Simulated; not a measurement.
# Th: how much relativity matters, part 2 of 2

What happens to Th at a fixed cell under these changes: no relativity; spin-orbit coupling on?

DFT PBE; a database cell (COD). The steps go on from the part before.

### Step 4. Spin-orbit coupling on, PAW

Input file input.yaml:

```yaml
crystal:
  lattice:
    - [-2.055, 2.055, 2.055]
    - [2.055, -2.055, 2.055]
    - [2.055, 2.055, -2.055]
  atoms:
    - { symbol: Th, position: [0.0, 0.0, 0.0] }
kpoints:
  mp_grid: { grid: [14, 14, 14] }
  band_path:
    path:
      - [0.0, 0.0, 0.0]
      - [0.5, -0.5, 0.5]
      - [0.0, 0.0, 0.5]
      - [0.0, 0.0, 0.0]
      - [0.25, 0.25, 0.25]
      - [0.5, -0.5, 0.5]
      - [0.25, 0.25, 0.25]
      - [0.0, 0.0, 0.5]
    npoints: 5
scf:
  occupations: { method: fermi_dirac, width: 0.03 }
hamiltonian:
  xc: pbe
  pseudopotentials: { kind: paw_fr }
output:
  forces: true
  stress: true
  eigenvalues: true
  efg: { contact_densities: true }
  write_density: true
  write_potential: true
  elf: true
  volumetric_format: npy
magnetization:
  noncollinear: true
  spin_orbit: true
```

Command:

```
> dft run input.yaml --threads 1 --pin off --max-ram 2048MiB --backend cpu --events-out ev --progress --plain --runs-dir out
```

What it wrote:

```text
Engine: dft
Pseudopotentials: kind: paw_fr
Pseudopotential: Th, paw_fr, valence charge 12, recommended cutoff 420 eV (normal)#standard-fr
Functional definition: PBE
  parameter kappa = 0.804
  parameter beta = 0.06672455060314922
  exchange = pbe_x(kappa = kappa, mu = beta*pi^2/3)
  correlation = pbe_c(beta = beta)
non-collinear run that drives no moment, with spin-orbit: no starting moment large enough to seed its density (crystal.atoms[].spin), no starting occupations that ask for one, no magnetisation constraint and no magnetic field, so the semilocal B_xc is pinned to zero
Crystal: 1 atoms, lattice volume = 34.713 Å³
Basis set: ecut = 420 eV, 675 PW (Γ), exchange–correlation on 48×48×48 points (8 copies of the dense FFT grid, shifted against one another)
Bands: 20, of which v1, the nominal top of the filled ones, is band 12 counted from 1 (11 counted from 0)
Symmetry: 48 space group operations + 48 with time reversal
Magnetic group: BNS 229.141 (UNI 1643), of the structure as read, at distance tolerance 3.3e-5 Å
k-points: 104 of 2744
Projection manifold: j_resolved (fully-relativistic pseudo-atomic orbitals)
Non-local potential: Th, projectors of the file, l = 0: 3, l = 1: 4, l = 2: 4, l = 3: 6
PAW form: soft (Blöchl's): semilocal exchange-correlation on the pseudo side does not see the compensation charge
PAW one-centre angular grid: Th, 590 points (default); XC on 64 Gauss nodes
Initial density: superposition of atomic densities (chi_scale 0.1, normalization cell)
Initial wavefunctions: pseudopotential atomic-orbital guess
Functional: x = pbe(κ = 0.804, μ = 0.2195149727645171), c = pbe(β = 0.06672455060314922)
SCF iter   1: F=—  HF=-13306.999514 eV  |F-HF|=—  |Δ(HF+E_count)|=         —  Δρ=2.92e-2  dr2=4.67e-1  dr2_m=0.00e0 (ungated)  ethr=3.10e-3  |M|=0.00e0 ∫|m|=0.00e0 μB  |m|>n=0.0e0 m-floor=0.0e0 τ_xc=0.0e0  β_m=0.30  ⟨swp⟩=4.7  Hψ=5712  notcnv=0
preconditioner: auto → Kerker (q_TF=auto, 2.286 Å⁻¹)  [metal: Δε(μ)=0.009 eV  Ē_g=10.115 eV  σ=0.030 eV  W_gap=0.08  n_scr=12 (ndim 8)  ℏωp=17.8 eV  f_vac=0.000  D(μ)=2.05/eV (n_scr^D=18)]
spin=Noncollinear: Kerker preconditioning applied to the charge; magnetization (m_x, m_y, m_z) channels mix plain (no charge-response kernel on spin).
SCF iter   2: F=—  HF=-13306.912753 eV  |F-HF|=—  |Δ(HF+E_count)|=   8.68e-2  Δρ=2.19e-2  dr2=2.70e-1  dr2_m=0.00e0 (ungated)  ethr=3.10e-3  |M|=0.00e0 ∫|m|=0.00e0 μB  |m|>n=0.0e0 m-floor=0.0e0 τ_xc=0.0e0  β_m=0.65  ⟨swp⟩=2.3  Hψ=1751  notcnv=0  defer=260
SCF iter   3: F=—  HF=-13306.788483 eV  |F-HF|=—  |Δ(HF+E_count)|=   1.24e-1  Δρ=2.90e-3  dr2=1.78e-3  dr2_m=0.00e0 (ungated)  ethr=2.25e-3  |M|=0.00e0 ∫|m|=0.00e0 μB  |m|>n=0.0e0 m-floor=0.0e0 τ_xc=0.0e0  β_m=0.82  ⟨swp⟩=3.2  Hψ=1999  notcnv=0  defer=260
SCF iter   4: F=—  HF=-13306.789954 eV  |F-HF|=—  |Δ(HF+E_count)|=   1.47e-3  Δρ=9.96e-4  dr2=6.30e-4  dr2_m=0.00e0 (ungated)  ethr=1.48e-5  |M|=0.00e0 ∫|m|=0.00e0 μB  |m|>n=0.0e0 m-floor=0.0e0 τ_xc=0.0e0  β_m=0.91  ⟨swp⟩=2.4  Hψ=1856  notcnv=0  defer=262
SCF iter   5: F=—  HF=-13306.789747 eV  |F-HF|=—  |Δ(HF+E_count)|=   2.07e-4  Δρ=1.81e-4  dr2=1.41e-5  dr2_m=0.00e0 (ungated)  ethr=5.25e-6  |M|=0.00e0 ∫|m|=0.00e0 μB  |m|>n=0.0e0 m-floor=0.0e0 τ_xc=0.0e0  β_m=0.96  ⟨swp⟩=2.3  Hψ=1673  notcnv=0  defer=262
SCF iter   6: F=—  HF=-13306.789745 eV  |F-HF|=—  |Δ(HF+E_count)|=   1.42e-6  Δρ=3.32e-5  dr2=6.20e-7  dr2_m=0.00e0 (ungated)  ethr=1.18e-7  |M|=0.00e0 ∫|m|=0.00e0 μB  |m|>n=0.0e0 m-floor=0.0e0 τ_xc=0.0e0  β_m=0.98  ⟨swp⟩=2.4  Hψ=1596  notcnv=0  defer=262
SCF iter   7: F=-13306.789745 eV  HF=-13306.789745 eV  |F-HF|=1.01e-9  |Δ(HF+E_count)|=   1.49e-7  Δρ=3.39e-6  dr2=3.36e-9  dr2_m=0.00e0 (ungated)  ethr=8.33e-10  |M|=0.00e0 ∫|m|=0.00e0 μB  |m|>n=0.0e0 m-floor=0.0e0 τ_xc=0.0e0  ⟨swp⟩=15.5  Hψ=8828  notcnv=0
SCF 1 converged in 7 iterations: F = -13306.789745 eV  dr2 = 3.36e-9
NSCF: frozen V_eff on 36 k-points
SCF converged after 7 iterations
Magnetization: |M| = 0.0000 μB,  M = (+0.0000, +0.0000, +0.0000) μB
Absolute magnetization: 0.0000 μB (∫|m|)
  site 0: m = (+0.0000, +0.0000, +0.0000) μB, |m| = 0.0000 μB  (R = 1.47 Å)
Free energy (F): -13306.789745 eV
Harris-Foulkes:  -13306.789745 eV  (|F-HF|=1.01e-9)
Internal energy: -13306.783486 eV  (E = F + TS)
E sigma→0 (E₀):  -13306.786616 eV
Entropy (-TS):   -0.006259 eV (-6.259 meV/atom)
Fermi energy:    14.341916 eV
--- Per-component energies (eV) ---
  E_band       = -19.739357
  E_kinetic    = 225.246233
  E_local      = -347.917082  (includes V_loc(G=0)·N_el)
  E_nonlocal   = 154.109083
  E_hartree    = 85.652719
  E_xc         = -389.220965
  E_vxc        = -176.814407  (∫ρ·V_xc dr)
  E_paw        = -12116.632950  (= ΣΔE_a)
  E_vpaw       = -45.668560  (= ΣTr[D̂ρ^β])
  E_aug_tail   = -0.000000  (compensation charges beyond the density's cutoff)
  E_ewald      = -918.020522
  E_smearing   = -0.006259  (= −TS)
  E_closure    = -0.000000  (closes the sum)
  Σ components = -13306.789745   (vs F -13306.789745, Δ=0.00e0)
--- Forces (eV/Å), atoms counted from 1 ---
  atom   1  Th    -0.00000000     0.00000000     0.00000000
  max |Σ_I F_I| component: 4.14e-30 eV/Å
--- Stress (GPa, compression-positive) ---
       -3.516902      -0.000000       0.000000
        0.000000      -3.516902      -0.000000
        0.000000       0.000000      -3.516902
  P = ⅓ Tr σ = -3.5169 GPa (-35.169 kbar)
--- PAW observables at the nuclei: V_zz in 10²¹ V/m², potentials from the cell's mean, atoms counted from 1 ---
  atom   1  Th V_zz =    +0.000000   η = 0.0000   by run symmetry: forbidden
            electrostatic potential = -20608.880037 V   contact ρ = 31616356.288005 e/Å³
--- Band table (eV; the first three rows and the last of 104) ---
  k-point 0: bands = ["-25.1110", "-25.1110", "-8.2701", "-8.2701", "-0.1197", "-0.1197", "-0.1197", "-0.1197", "9.7135", "9.7135", "15.4340", "15.4340", "15.4837", "15.4837", "15.4837", "15.4837", "15.5262", "15.5262", "15.5262", "15.5262"]
  k-point 1: bands = ["-25.1022", "-25.1022", "-8.2936", "-8.2936", "-0.2317", "-0.2317", "-0.1399", "-0.1399", "9.9315", "9.9315", "15.0917", "15.0917", "15.1266", "15.1266", "15.4849", "15.4849", "15.6317", "15.6317", "15.8460", "15.8460"]
  k-point 2: bands = ["-25.0774", "-25.0774", "-8.3597", "-8.3597", "-0.5248", "-0.5248", "-0.1954", "-0.1954", "10.5074", "10.5074", "14.6607", "14.6607", "14.7325", "14.7325", "15.4624", "15.4624", "15.7984", "15.7984", "16.0927", "16.0927"]
  k-point 103: bands = ["-24.7974", "-24.7974", "-8.9760", "-8.9760", "-1.7174", "-1.7174", "-1.7174", "-1.7174", "11.7499", "11.7499", "11.7499", "11.7499", "15.8281", "15.8281", "16.1669", "16.1669", "16.2306", "16.2306", "16.2306", "16.2306"]
```

It took 10 s on 1 thread of AMD EPYC 9R45 (Zen 5), shared host; peak memory 0.76 GiB.

In short: pressure -3.52 GPa; no gap.

### Step 5. Side by side

| run | pressure (GPa) | SCF cycles, all passes | time |
| --- | --- | --- | --- |
| no relativity, LAPW | -13.20 | 12 | 5.5 s |
| spin-orbit coupling on, LAPW | -3.46 | 7 | 27 s |
| spin-orbit coupling on, PAW | -3.52 | 7 | 10 s |

### Step 6. What came out

The summary covers parts 1 to 2.

| quantity | value |
| --- | --- |
| pressure, no relativity, LAPW | -13.20 GPa |
| pressure, spin-orbit coupling on, LAPW | -3.46 GPa |

What this shows: Going from no relativity to the run with spin-orbit coupling (scalar and spin-orbit effects together) moves the pressure by +9.75 GPa; the heaviest element has Z = 90. With spin-orbit coupling: in pressure, PAW differs from LAPW by -0.06 GPa.
